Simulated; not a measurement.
# BGeH₄ (doublet): one geometry, many settings at distance Ge1–B2 = 1.777 Å

What do other methods and options give for BGeH₄ (doublet) at this geometry, and how long do they take?

The runs use an electronic-structure code, Gaussian basis; the settings change from run to run.

19 further runs of the same task are left out: 1 for a mislabelled method, 15 that didn't finish, 3 set aside as unsound or not needed.

## (1) The geometry

The geometry derives from a PBE0/def2-TZVP stationary point (not a proven minimum). One bond is set to the value named and the two fragments are kept rigid. No spin-orbit coupling is included. The filled d shell of Ge may be among the frozen orbitals whatever the setting's name suggests; the logs give the count.

6 atoms, charge 0, spin multiplicity 2.

Atoms are counted from 1 here; the program's logs count them from 0.

Bond lengths: Ge1–B2 1.777 Å, Ge1–H3 1.536 Å, Ge1–H4 1.536 Å, B2–H5 1.193 Å, B2–H6 1.193 Å. Angles: B2–Ge1–H3 125.2°, B2–Ge1–H4 125.2°, H3–Ge1–H4 109.7°, Ge1–B2–H5 119.1°, Ge1–B2–H6 119.1°, H5–B2–H6 121.9°.

Geometry (Å):

```xyz
6
charge 0, multiplicity 2
Ge    0.00000    0.00000    0.25351
B     0.00000    0.00000   -1.52349
H     0.00000    1.25526    1.13816
H     0.00000   -1.25526    1.13816
H     0.00000    1.04237   -2.10290
H     0.00000   -1.04237   -2.10290
```

## (2) CCSD(T) on ROHF/STO-3G

The input, in.yaml:

```yaml
crystal:
  periodic: [false, false, false]
  atoms:
    - {symbol: Ge, position_ang: [0.000000, 0.000000, 0.253513]}
    - {symbol: B, position_ang: [0.000000, 0.000000, -1.523487]}
    - {symbol: H, position_ang: [0.000000, 1.255258, 1.138160]}
    - {symbol: H, position_ang: [0.000000, -1.255258, 1.138160]}
    - {symbol: H, position_ang: [0.000000, 1.042369, -2.102896]}
    - {symbol: H, position_ang: [0.000000, -1.042369, -2.102896]}
basis:
  gaussian: {orbitals: STO-3G}
magnetization: {spin_polarized: false, initial_magnetization: 1}
correlation: {method: ccsd_t, electrons: outside_noble_gas}
scf: {lower_state_search: light}
output: {forces: true}
```

On the command line:

```console
$ dft run in.yaml --threads 1 --pin off --events-out ev --progress --plain --max-ram 2393MiB
```

Log:

```text
Functional definition: HF
  name "HF"
  cite "Fock, Z. Phys. 61, 126 (1930) doi:10.1007/BF01340294"
  parent pbe
  exchange = exact_x
  correlation = 0
299 factors; integrals over basis functions are off by at most 9.0e-5 eV
mean field evaluation 1: about -56555.0172 eV, gradient 1.1e1 eV
mean field evaluation 2: about -56555.0271 eV, gradient 1.1e1 eV
mean field evaluation 4: about -56555.7188 eV, gradient 5.4e-1 eV
mean field evaluation 8: about -56555.7233 eV, gradient 4.5e-3 eV
mean field evaluation 16: about -56555.7233 eV, gradient 5.3e-6 eV
mean field -56555.72330307 eV, -2078.3844965417 hartree, gradient 5.3e-6 eV, S^2 0.750000; 0 other end points of the search recorded, 0 dependent functions left out
15 core orbitals not correlated, not the lowest: weight in the atoms' cores, before any rotation towards them, 0.643 or more for the frozen orbitals, at most 0.346 for the correlated occupied ones
reference -56555.72330307 eV, -2078.3844965417 hartree; 6, 5 occupied and 6, 7 virtual orbitals, 299 factors
second order -1.76515804 eV of doubles, -0.02173985 eV of singles
cycle   1  -2.29420033 eV  change   -5.1e-1 eV  update   5.9e-2
cycle   2  -2.56516486 eV  change   -2.7e-1 eV  update   2.4e-2
cycle   3  -2.57160669 eV  change   -6.4e-3 eV  update   5.2e-3
cycle   4  -2.57305853 eV  change   -1.5e-3 eV  update   1.7e-3
cycle   5  -2.57286394 eV  change    1.9e-4 eV  update   5.4e-4
cycle   6  -2.57259193 eV  change    2.7e-4 eV  update   1.7e-4
cycle   7  -2.57268053 eV  change   -8.9e-5 eV  update   4.3e-5
cycle   8  -2.57268853 eV  change   -8.0e-6 eV  update   1.1e-5
cycle   9  -2.57268132 eV  change    7.2e-6 eV  update   3.2e-6
cycle  10  -2.57268297 eV  change   -1.7e-6 eV  update   7.2e-7
perturbative correction -0.02408068 eV, -0.0008849486 hartree
the calculation of the forces begins
Total energy: -56558.32006672 eV, -2078.4799258456 hartree
Atom 0 at     0.000000     0.000000     0.253513 Å, force     0.000000     0.000000     3.415905 eV/Å
Atom 1 at     0.000000     0.000000    -1.523487 Å, force    -0.000000     0.000000    -1.539448 eV/Å
Atom 2 at     0.000000     1.255258     1.138160 Å, force     0.000000    -1.120741    -0.735017 eV/Å
Atom 3 at     0.000000    -1.255258     1.138160 Å, force    -0.000000     1.120741    -0.735017 eV/Å
Atom 4 at     0.000000     1.042369    -2.102896 Å, force     0.000000    -0.528602    -0.203211 eV/Å
Atom 5 at     0.000000    -1.042369    -2.102896 Å, force    -0.000000     0.528602    -0.203211 eV/Å
Dipole moment:     0.000000    -0.000000     0.283345 e Å
```

Run time: 0.7 s. Hardware: 1 thread of Arm Neoverse V1, shared host.

From the report: correlation -2.5968 eV; T1 0.013; largest double amplitude 0.05.

## (3) HF/cc-pVDZ

in.yaml: that of step 2 with these lines changed.

```diff
@@ -10,6 +10,6 @@
 basis:
-  gaussian: {orbitals: STO-3G}
+  gaussian: {orbitals: cc-pVDZ}
 magnetization: {spin_polarized: false, initial_magnetization: 1}
-correlation: {method: ccsd_t, electrons: outside_noble_gas}
-scf: {lower_state_search: light}
-output: {forces: true}
+hamiltonian: {xc: hf}
+scf: {lower_state_search: off}
+output: {orbitals: {seedname: orbitals}}
```

Same command.

Log:

```text
Functional definition: HF
  name "HF"
  cite "Fock, Z. Phys. 61, 126 (1930) doi:10.1007/BF01340294"
  parent pbe
  exchange = exact_x
  correlation = 0
these checks for a lower state are left out or cut short: stability, starts, cluster_reference, orbital_swaps, neighbouring_geometries, increment
630 factors; integrals over basis functions are off by at most 1.1e-3 eV
mean field evaluation 1: about -57204.5567 eV, gradient 1.4e1 eV
mean field evaluation 2: about -57204.5582 eV, gradient 1.4e1 eV
mean field evaluation 4: about -57205.5235 eV, gradient 1.3e0 eV
mean field evaluation 8: about -57205.5390 eV, gradient 1.0e-3 eV
mean field -57205.53899526 eV, -2102.2647827689 hartree, gradient 2.8e-6 eV, S^2 0.750000; 0 other end points of the search recorded, 0 dependent functions left out
reference -57205.53899526 eV, -2102.2647827689 hartree; 21, 20 occupied and 40, 41 virtual orbitals, 630 factors
Total energy: -57205.53899526 eV, -2102.2647827689 hartree
Checks for a lower state left out: stability, starts, cluster_reference, orbital_swaps, neighbouring_geometries, increment
```

Wall time 0.79 s (1 thread of Arm Neoverse V1, shared host).

## (4) MRCISD+Q(3,4)/6-31G

in.yaml: that of step 3 with these lines changed.

```diff
@@ -10,6 +10,4 @@
 basis:
-  gaussian: {orbitals: cc-pVDZ}
+  gaussian: {orbitals: 6-31G}
 magnetization: {spin_polarized: false, initial_magnetization: 1}
-hamiltonian: {xc: hf}
-scf: {lower_state_search: off}
-output: {orbitals: {seedname: orbitals}}
+correlation: {method: fic_mrcisd_q, electrons: outside_noble_gas, active_space: {window: {electrons: 3, orbitals: 4}}}
```

Same command.

Log:

```text
Functional definition: HF
  name "HF"
  cite "Fock, Z. Phys. 61, 126 (1930) doi:10.1007/BF01340294"
  parent pbe
  exchange = exact_x
  correlation = 0
504 factors; integrals over basis functions are off by at most 4.2e-4 eV
mean field evaluation 1: about -57195.8836 eV, gradient 1.2e1 eV
mean field evaluation 2: about -57195.8840 eV, gradient 1.2e1 eV
mean field evaluation 4: about -57196.6093 eV, gradient 1.9e0 eV
mean field evaluation 8: about -57196.6274 eV, gradient 1.3e-3 eV
mean field -57196.62741763 eV, -2101.9372883314 hartree, gradient 2.6e-6 eV, S^2 0.750000; 0 other end points of the search recorded, 0 dependent functions left out
reference -57196.62741763 eV, -2101.9372883314 hartree; 21, 20 occupied and 25, 26 virtual orbitals, 504 factors
state -57197.11326509 eV, -2101.9551428964 hartree
contracted CI cycle   1: correlation 0.00000000 eV, 0.0000000000 hartree, residual 1.24e1 eV
contracted CI cycle   2: correlation -2.82203071 eV, -0.1037077156 hartree, residual 2.08e0 eV
contracted CI cycle   3: correlation -2.91948239 eV, -0.1072889989 hartree, residual 5.68e-1 eV
contracted CI cycle   4: correlation -2.92638499 eV, -0.1075426649 hartree, residual 1.63e-1 eV
contracted CI cycle   5: correlation -2.92699618 eV, -0.1075651255 hartree, residual 6.27e-2 eV
contracted CI cycle   6: correlation -2.92708917 eV, -0.1075685428 hartree, residual 2.42e-2 eV
contracted CI cycle   7: correlation -2.92710099 eV, -0.1075689773 hartree, residual 8.48e-3 eV
contracted CI cycle   8: correlation -2.92710234 eV, -0.1075690271 hartree, residual 2.79e-3 eV
contracted CI cycle   9: correlation -2.92710248 eV, -0.1075690319 hartree, residual 9.33e-4 eV
state -57197.11326509 eV, -2101.9551428964 hartree; corrected -57200.24090215 eV, -2102.0700814383 hartree
state -57197.02746659 eV, -2101.9519898596 hartree
contracted CI cycle   1: correlation 0.00000000 eV, 0.0000000000 hartree, residual 1.26e1 eV
contracted CI cycle   2: correlation -2.87654053 eV, -0.1057109147 hartree, residual 2.41e0 eV
contracted CI cycle   3: correlation -3.00285455 eV, -0.1103528692 hartree, residual 6.63e-1 eV
contracted CI cycle   4: correlation -3.01201486 eV, -0.1106895045 hartree, residual 1.73e-1 eV
contracted CI cycle   5: correlation -3.01262405 eV, -0.1107118919 hartree, residual 5.10e-2 eV
contracted CI cycle   6: correlation -3.01268056 eV, -0.1107139685 hartree, residual 1.73e-2 eV
contracted CI cycle   7: correlation -3.01268683 eV, -0.1107141988 hartree, residual 6.43e-3 eV
contracted CI cycle   8: correlation -3.01268774 eV, -0.1107142325 hartree, residual 2.24e-3 eV
contracted CI cycle   9: correlation -3.01268785 eV, -0.1107142364 hartree, residual 7.22e-4 eV
state -57197.02746659 eV, -2101.9519898596 hartree; corrected -57200.25270864 eV, -2102.0705153187 hartree
state -57197.02746659 eV, -2101.9519898596 hartree; corrected -57200.25270864 eV, -2102.0705153187 hartree
the orbitals are reached from a further start. From the first start the search ends at -57197.11325838 eV, -2101.9551426498 hartree
WARN: the results are in doubt because another end's mean lies 0.086 eV lower, and its corrected mean 0.012 eV higher
Total energy: -57200.25270864 eV, -2102.0705153187 hartree
In doubt: another end's mean lies 0.086 eV lower, and its corrected mean 0.012 eV higher
```

Wall time 3.5 s (1 thread of Arm Neoverse V1, shared host).

From the report: 12 determinants; active occupations 1.98, 0.99, 0.02, 0.01. The program marks this result as in doubt; its last lines say why.

## (5) MRCISD+Q(relaxed)(3,2)/STO-3G

in.yaml: that of step 4 with these lines changed.

```diff
@@ -10,4 +10,5 @@
 basis:
-  gaussian: {orbitals: 6-31G}
+  gaussian: {orbitals: STO-3G}
 magnetization: {spin_polarized: false, initial_magnetization: 1}
-correlation: {method: fic_mrcisd_q, electrons: outside_noble_gas, active_space: {window: {electrons: 3, orbitals: 4}}}
+correlation: {method: fic_mrcisd_q_relaxed, electrons: outside_noble_gas, active_space: {window: {electrons: 3, orbitals: 2}, states: [{multiplicity: 2, weights: [0.5, 1]}]}}
+scf: {lower_state_search: off}
```

The command is unchanged.

Log:

```text
Functional definition: HF
  name "HF"
  cite "Fock, Z. Phys. 61, 126 (1930) doi:10.1007/BF01340294"
  parent pbe
  exchange = exact_x
  correlation = 0
these checks for a lower state are left out or cut short: stability, starts, cluster_reference, orbital_swaps, neighbouring_geometries, increment
388 factors; integrals over basis functions are off by at most 4.1e-8 eV
mean field evaluation 1: about -56555.0129 eV, gradient 1.1e1 eV
mean field evaluation 2: about -56555.0275 eV, gradient 1.1e1 eV
mean field evaluation 4: about -56555.7190 eV, gradient 5.4e-1 eV
mean field evaluation 8: about -56555.7235 eV, gradient 5.8e-3 eV
mean field -56555.72346268 eV, -2078.3845024072 hartree, gradient 8.1e-6 eV, S^2 0.750000; 0 other end points of the search recorded, 0 dependent functions left out
reference -56555.72346268 eV, -2078.3845024072 hartree; 21, 20 occupied and 6, 7 virtual orbitals, 388 factors
state -56555.59054451 eV, -2078.3796177548 hartree
state -56551.08981591 eV, -2078.2142190292 hartree
contracted CI cycle   1: correlation 0.00000000 eV, 0.0000000000 hartree, residual 1.03e1 eV
contracted CI cycle   2: correlation -2.45246222 eV, -0.0901263241 hartree, residual 1.86e0 eV
contracted CI cycle   3: correlation -2.53779124 eV, -0.0932621080 hartree, residual 3.40e-1 eV
contracted CI cycle   4: correlation -2.54084343 eV, -0.0933742740 hartree, residual 9.59e-2 eV
contracted CI cycle   5: correlation -2.54106843 eV, -0.0933825423 hartree, residual 2.38e-2 eV
contracted CI cycle   6: correlation -2.54108104 eV, -0.0933830057 hartree, residual 6.37e-3 eV
contracted CI cycle   7: correlation -2.54108197 eV, -0.0933830402 hartree, residual 1.79e-3 eV
contracted CI cycle   8: correlation -2.54108205 eV, -0.0933830430 hartree, residual 4.44e-4 eV
state -56555.59054451 eV, -2078.3796177548 hartree; corrected -56558.30684146 eV, -2078.4794398264 hartree
contracted CI cycle   1: correlation 0.00000000 eV, 0.0000000000 hartree, residual 1.07e1 eV
contracted CI cycle   2: correlation -2.94112431 eV, -0.1080843250 hartree, residual 2.73e0 eV
contracted CI cycle   3: correlation -3.18307784 eV, -0.1169759531 hartree, residual 9.91e-1 eV
contracted CI cycle   4: correlation -3.21797918 eV, -0.1182585537 hartree, residual 3.88e-1 eV
contracted CI cycle   5: correlation -3.22270373 eV, -0.1184321777 hartree, residual 1.06e-1 eV
contracted CI cycle   6: correlation -3.22303716 eV, -0.1184444309 hartree, residual 3.11e-2 eV
contracted CI cycle   7: correlation -3.22306830 eV, -0.1184455753 hartree, residual 9.15e-3 eV
contracted CI cycle   8: correlation -3.22307057 eV, -0.1184456589 hartree, residual 2.57e-3 eV
contracted CI cycle   9: correlation -3.22307077 eV, -0.1184456660 hartree, residual 8.72e-4 eV
state -56551.08981591 eV, -2078.2142190292 hartree; corrected -56554.68386297 eV, -2078.3462978227 hartree
Total energy: -56555.89152247 eV, -2078.3906784906 hartree
Checks for a lower state left out: stability, starts, cluster_reference, orbital_swaps, neighbouring_geometries, increment
```

Run time: 0.73 s. Hardware: 1 thread of Arm Neoverse V1, shared host.

From the report: 1 determinant; active occupations (of the averaged states) 1.67, 1.33.

## (6) MP2 on UHF/6-31G*

The input, in.yaml:

```yaml
crystal:
  periodic: [false, false, false]
  atoms:
    - {symbol: Ge, position_ang: [0.000000, 0.000000, 0.253513]}
    - {symbol: B, position_ang: [0.000000, 0.000000, -1.523487]}
    - {symbol: H, position_ang: [0.000000, 1.255258, 1.138160]}
    - {symbol: H, position_ang: [0.000000, -1.255258, 1.138160]}
    - {symbol: H, position_ang: [0.000000, 1.042369, -2.102896]}
    - {symbol: H, position_ang: [0.000000, -1.042369, -2.102896]}
basis:
  gaussian: {orbitals: "6-31G*"}
magnetization: {spin_polarized: true, initial_magnetization: 1}
correlation: {method: mp2, electrons: outside_noble_gas}
scf: {lower_state_search: full}
```

The command is unchanged.

Log:

```text
Functional definition: HF
  name "HF"
  cite "Fock, Z. Phys. 61, 126 (1930) doi:10.1007/BF01340294"
  parent pbe
  exchange = exact_x
  correlation = 0
577 factors; integrals over basis functions are off by at most 6.8e-4 eV
mean field evaluation 1: about -57197.5712 eV, gradient 9.8e0 eV
mean field evaluation 2: about -57197.5943 eV, gradient 9.8e0 eV
mean field evaluation 4: about -57198.4681 eV, gradient 1.8e0 eV
mean field evaluation 8: about -57198.4929 eV, gradient 3.3e-1 eV
mean field evaluation 16: about -57160.2250 eV, gradient 5.2e1 eV
mean field evaluation 32: about -57198.4976 eV, gradient 2.2e-6 eV
mean field -57198.49763550 eV, -2102.0060175705 hartree, gradient 4.6e-6 eV, S^2 0.758518; 3 other end points of the search recorded, 0 dependent functions left out
15 core orbitals not correlated: weight in the atoms' cores, before any rotation towards them, 0.999 or more for the frozen orbitals, at most 0.001 for the correlated occupied ones
reference -57198.49763550 eV, -2102.0060175705 hartree; 6, 5 occupied and 37, 38 virtual orbitals, 577 factors
second order -3.95028094 eV of doubles, -0.00000000 eV of singles
Total energy: -57202.44791645 eV, -2102.1511877176 hartree
```

Run time: 1.8 s. Hardware: 1 thread of Arm Neoverse V1, shared host.

From the report: ⟨S²⟩ of the determinant 0.759 (pure doublet: 0.75).

## (7) CISD/6-31G*

in.yaml: that of step 6 with these lines changed.

```diff
@@ -11,4 +11,3 @@
   gaussian: {orbitals: "6-31G*"}
-magnetization: {spin_polarized: true, initial_magnetization: 1}
-correlation: {method: mp2, electrons: outside_noble_gas}
-scf: {lower_state_search: full}
+magnetization: {spin_polarized: false, initial_magnetization: 1}
+correlation: {active_space: {ras: {orbitals: [5, 1, 37], electrons: 11, max_holes: 2, max_particles: 2}, fixed_orbitals: true}}
```

Launched as before.

Log:

```text
Functional definition: HF
  name "HF"
  cite "Fock, Z. Phys. 61, 126 (1930) doi:10.1007/BF01340294"
  parent pbe
  exchange = exact_x
  correlation = 0
577 factors; integrals over basis functions are off by at most 6.8e-4 eV
mean field evaluation 1: about -57197.5766 eV, gradient 1.3e1 eV
mean field evaluation 2: about -57197.5993 eV, gradient 1.3e1 eV
mean field evaluation 4: about -57198.4156 eV, gradient 2.3e0 eV
mean field evaluation 8: about -57198.4294 eV, gradient 2.1e-1 eV
mean field -57198.43009455 eV, -2102.0035354863 hartree, gradient 2.3e-6 eV, S^2 0.750000; 0 other end points of the search recorded, 0 dependent functions left out
reference -57198.43009455 eV, -2102.0035354863 hartree; 21, 20 occupied and 37, 38 virtual orbitals, 577 factors
state -57203.03187028 eV, -2102.1726476251 hartree
Total energy: -57203.03187028 eV, -2102.1726476251 hartree
```

Run time: 3.4 s. Hardware: 1 thread of Arm Neoverse V1, shared host.

From the report: 26,667 determinants.

## (8) CCSDT(Q) on UHF/STO-3G

in.yaml: that of step 7 with these lines changed.

```diff
@@ -10,4 +10,5 @@
 basis:
-  gaussian: {orbitals: "6-31G*"}
-magnetization: {spin_polarized: false, initial_magnetization: 1}
-correlation: {active_space: {ras: {orbitals: [5, 1, 37], electrons: 11, max_holes: 2, max_particles: 2}, fixed_orbitals: true}}
+  gaussian: {orbitals: STO-3G}
+magnetization: {spin_polarized: true, initial_magnetization: 1}
+hamiltonian: {pseudopotentials: {relativity: scalar}}
+correlation: {method: ccsdt_q, electrons: outside_noble_gas}
```

The command is unchanged.

Log:

```text
Functional definition: HF
  name "HF"
  cite "Fock, Z. Phys. 61, 126 (1930) doi:10.1007/BF01340294"
  parent pbe
  exchange = exact_x
  correlation = 0
388 factors; integrals over basis functions are off by at most 3.4e-8 eV
mean field evaluation 1: about -57012.4160 eV, gradient 8.1e0 eV
mean field evaluation 2: about -57012.4305 eV, gradient 8.0e0 eV
mean field evaluation 4: about -57013.1542 eV, gradient 7.7e-1 eV
mean field evaluation 8: about -57013.1746 eV, gradient 5.3e-3 eV
mean field evaluation 16: about -57013.1577 eV, gradient 4.6e-1 eV
mean field -57013.17455808 eV, -2095.1955200917 hartree, gradient 1.8e-6 eV, S^2 0.758375; 0 other end points of the search recorded, 0 dependent functions left out
15 core orbitals not correlated, not the lowest: weight in the atoms' cores, before any rotation towards them, 0.663 or more for the frozen orbitals, at most 0.329 for the correlated occupied ones
reference -57013.17455808 eV, -2095.1955200917 hartree; 6, 5 occupied and 6, 7 virtual orbitals, 388 factors
second order -1.75184228 eV of doubles, -0.00000000 eV of singles
cycle   1  -2.24850068 eV  change   -5.0e-1 eV  update   6.0e-2
cycle   2  -2.54482709 eV  change   -3.0e-1 eV  update   2.6e-2
cycle   3  -2.56183041 eV  change   -1.7e-2 eV  update   7.0e-3
cycle   4  -2.56495719 eV  change   -3.1e-3 eV  update   2.8e-3
cycle   5  -2.56403560 eV  change    9.2e-4 eV  update   9.0e-4
cycle   6  -2.56357515 eV  change    4.6e-4 eV  update   2.9e-4
cycle   7  -2.56352709 eV  change    4.8e-5 eV  update   1.1e-4
cycle   8  -2.56357279 eV  change   -4.6e-5 eV  update   3.3e-5
cycle   9  -2.56357670 eV  change   -3.9e-6 eV  update   1.4e-5
cycle  10  -2.56357414 eV  change    2.6e-6 eV  update   4.5e-6
cycle  11  -2.56357432 eV  change   -1.8e-7 eV  update   1.9e-6
cycle  12  -2.56357466 eV  change   -3.5e-7 eV  update   6.0e-7
perturbative correction -0.00077128 eV, -0.0000283439 hartree
Total energy: -57015.73890402 eV, -2095.2897580669 hartree
Relativity: scalar
```

Wall time 3 s (1 thread of Arm Neoverse V1, shared host).

From the report: ⟨S²⟩ of the determinant 0.758 (pure doublet: 0.75); correlation -2.5643 eV; T1 0.010; largest double amplitude 0.06.

(Continued in part 2 of 2.)
